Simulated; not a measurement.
# Zn6Mo (Fm-3m): point defect (substitution) in a supercell

Wanted for Zn6Mo (Fm-3m): a point defect (substitution) in a supercell.

All numbers are computed with an electronic-structure code through its Python package. Level of theory: DFT r2SCAN, plane waves, PAW.

### Step 1. Starting point

It takes space group Fm-3m (No. 225, cubic). Conventional cell: a = 7.627 Å, b = 7.627 Å, c = 7.627 Å, α = 90.00°, β = 90.00°, γ = 90.00°. Zn (site symmetry mmm) has 8 Zn at 2.70 Å and 2 Mo at 2.70 Å as nearest neighbours. Mo (site symmetry m-3m) has 12 Zn at 2.70 Å as nearest neighbours.

The script holds or builds the structure itself.

### Step 2. The code

run_defect.py reads:

```python
"""Point defect (substitution) in Zn6Mo."""

import warnings

import dft as az
from ase import Atoms
import numpy as np

warnings.simplefilter("ignore", az.DeckWarning)

atoms = Atoms(
    ["Zn", "Zn", "Zn", "Zn", "Zn", "Zn", "Mo"],
    scaled_positions=[
        [0.5, 0.5, 0.0],
        [0.5, 0.0, 0.5],
        [0.0, 0.0, 0.5],
        [0.0, 0.5, 0.0],
        [0.0, 0.5, 0.5],
        [0.5, 0.0, 0.0],
        [0.0, 0.0, 0.0],
    ],
    cell=[
        [0.0, 3.813718, 3.813718],
        [3.813718, 0.0, 3.813718],
        [3.813718, 3.813718, 0.0],
    ],
    pbc=True,
)
zn6mo = az.Crystal.from_ase(atoms)
host = zn6mo.supercell(2, 1, 1)
defective = host.substitution("Hg", at=[0.0, 0.5, 0.5], replaces="Zn")

def prepare(structure):
    return (
        structure.calculation()
        .functional(az.Functional.R2SCAN)
        .pseudopotentials("paw")
        .basis(600)
        .kpoints(3, 3, 3, center="gamma")
        .occupations("Gaussian")
        .band_table()
    )


perfect = prepare(host).run().report
calculation = (
    prepare(defective)
    .relax(force_tolerance=0.05, max_steps=40)
)
outcome = calculation.run()
r = outcome.report

n_host, n_defect = len(perfect["lattice"]["sites"]), len(r["lattice"]["sites"])
print(f"perfect cell: {n_host} atoms, F = {perfect['free_energy_ev']:.4f} eV")
print(f"defect cell:  {n_defect} atoms, F = {r['free_energy_ev']:.4f} eV")
# chemical potentials are still to be added to this difference
print(f"difference {r['free_energy_ev'] - perfect['free_energy_ev']:.4f} eV (no chemical potentials)")

start = np.array([site.position for site in defective.resolved().sites])
step = np.array([site.position_frac for site in outcome.lattice.sites]) - start
moved = np.linalg.norm((step - np.round(step)) @ outcome.lattice.cell_ang, axis=1)
print("relaxation by atom (A):", " ".join(f"{site.symbol}:{d:.3f}" for site, d in zip(outcome.lattice.sites, moved)))

pull = np.linalg.norm(r["forces_ev_ang"], axis=1)
for atom in np.argsort(-pull)[:5]:
    print(f"force on {outcome.lattice.sites[atom].symbol}{atom}: {pull[atom]:.3f} eV/A")
```

### Step 3. The input behind the calls

The engine receives this input (first run):

```yaml
crystal:
  lattice:
    - [0.0, 3.813718, 3.813718]
    - [3.813718, 0.0, 3.813718]
    - [3.813718, 3.813718, 0.0]
  atoms:
    - { symbol: Zn, position: [0.5, 0.5, 0.0] }
    - { symbol: Zn, position: [0.5, 0.0, 0.5] }
    - { symbol: Zn, position: [0.0, 0.0, 0.5] }
    - { symbol: Zn, position: [0.0, 0.5, 0.0] }
    - { symbol: Zn, position: [0.0, 0.5, 0.5] }
    - { symbol: Zn, position: [0.5, 0.0, 0.0] }
    - { symbol: Mo, position: [0.0, 0.0, 0.0] }
  supercell: [2, 1, 1]
basis:
  ecutwfc: 600.0
kpoints:
  mp_grid:
    grid: [3, 3, 3]
    shift: [0.0, 0.0, 0.0]
hamiltonian:
  xc: r2scan
  pseudopotentials:
    kind: paw
scf:
  occupations:
    method: gaussian
output:
  eigenvalues: true
```

### Step 4. Running it

Started as:

```bash
$ python run_defect.py
```

Log:

```text
perfect cell: 14 atoms, F = -49843.9334 eV
defect cell:  14 atoms, F = -60345.4316 eV
difference -10501.4982 eV (no chemical potentials)
relaxation by atom (A): Zn:0.078 Zn:0.078 Zn:0.000 Zn:0.000 Hg:0.000 Zn:0.021 Mo:0.000 Zn:0.078 Zn:0.078 Zn:0.000 Zn:0.000 Zn:0.000 Zn:0.021 Mo:0.000
force on Zn1: 0.028 eV/A
force on Zn8: 0.028 eV/A
force on Zn0: 0.028 eV/A
force on Zn7: 0.028 eV/A
force on Zn5: 0.018 eV/A
```

Wall time 3.1 min (1 thread of Arm Neoverse V2, shared host); peak memory 1.6 GiB.

### Step 5. What changed from run to run

The engine's inputs for the other runs:

Run 2, against run 1:

```diff
@@ -14,0 +15,2 @@
+  defects:
+    - { substitution: { at: 4, symbol: Hg } }
@@ -27,0 +30,3 @@
+relax:
+  f_tol: 0.05
+  max_steps: 40
```

### Step 6. What the script built

Run 2 starts from these 14 atoms:

```xyz
14
Lattice="0.000 7.627 7.627 3.814 0.000 3.814 3.814 3.814 0.000" Properties=species:S:1:pos:R:3 pbc="T T T"
Zn    1.907    1.907    3.814
Zn    1.907    3.814    1.907
Zn    1.907    1.907    0.000
Zn    1.907    0.000    1.907
Hg    3.814    1.907    1.907
Zn    0.000    1.907    1.907
Mo    0.000    0.000    0.000
Zn    1.907    5.721    7.627
Zn    1.907    7.627    5.721
Zn    1.907    5.721    3.814
Zn    1.907    3.814    5.721
Zn    3.814    5.721    5.721
Zn    0.000    5.721    5.721
Mo    0.000    3.814    3.814
```

Lines on the test bed's own set-up are left out of the output.

### Step 7. What each run gave

One row for each of the 2 runs:

| run | kind of run | system | space group at the end | energy (eV/atom) | SCF cycles in all | CPU time (s) |
| --- | --- | --- | --- | --- | --- | --- |
| 1 | single point | Zn6Mo (14 atoms) | Fm-3m | -3560.2810 | 10 | 23 |
| 2 | relaxation | Zn11HgMo2 (14 atoms) | C2/m | -4310.3880 | 27 | 160 |

Energies are free energies F = E - TS of the smeared occupations. Totals carry meaning only in balanced differences at one level of theory.

### Step 8. How the relaxation of run 2 went

The steps of the relaxation:

```
step  E - E(step 1) (eV/cell)  largest force component (eV/Å)
   1                   0.0000                          0.3732
   2                  -0.0665                          0.0963
   3                  -0.0727                          0.0281
```

Step 1 is the start.

### Step 9. Outcome

| quantity | value |
| --- | --- |
| runs compared | 2 |
| moves of the relaxation of run 2 | 2 |
| energy gained in run 2 | 5.2 meV/atom |
| last largest force component of run 2 | 0.0281 eV/Å |

In words: In CPU time, run 2 (relaxation) cost about 7.1 times as much as run 1 (single point). A formation energy would need chemical potentials for the atoms added or removed, which the two totals don't give. The cell is small, so the defect feels its images. Run 2: The relaxation took 2 moves; the largest shift is 0.078 Å. What to keep in mind:
- The mesh is modest for a metal, so energies can be off by several to tens of meV an atom and pressures by half a GPa or more; differences at equal mesh fare better.
- The relaxation stopped at 0.028 eV/Å, so the energy gained is a lower bound and displacements are uncertain.
- The difference holds no chemical potentials.
- Errors of mesh and smearing per atom add up over the supercell, so the energy can be off by tenths of an eV.
- The structure comes from a database of computed cells and needn't be a stable or known phase.
- The supercell is small, so the defect meets its images and the energies aren't those of an isolated defect; a partly filled defect level may also lower its energy by spin or distortion. For a charged cell the difference holds no correction, alignment or term for the electrons' reservoir. Spin-orbit coupling is left out, though heavy elements are present.
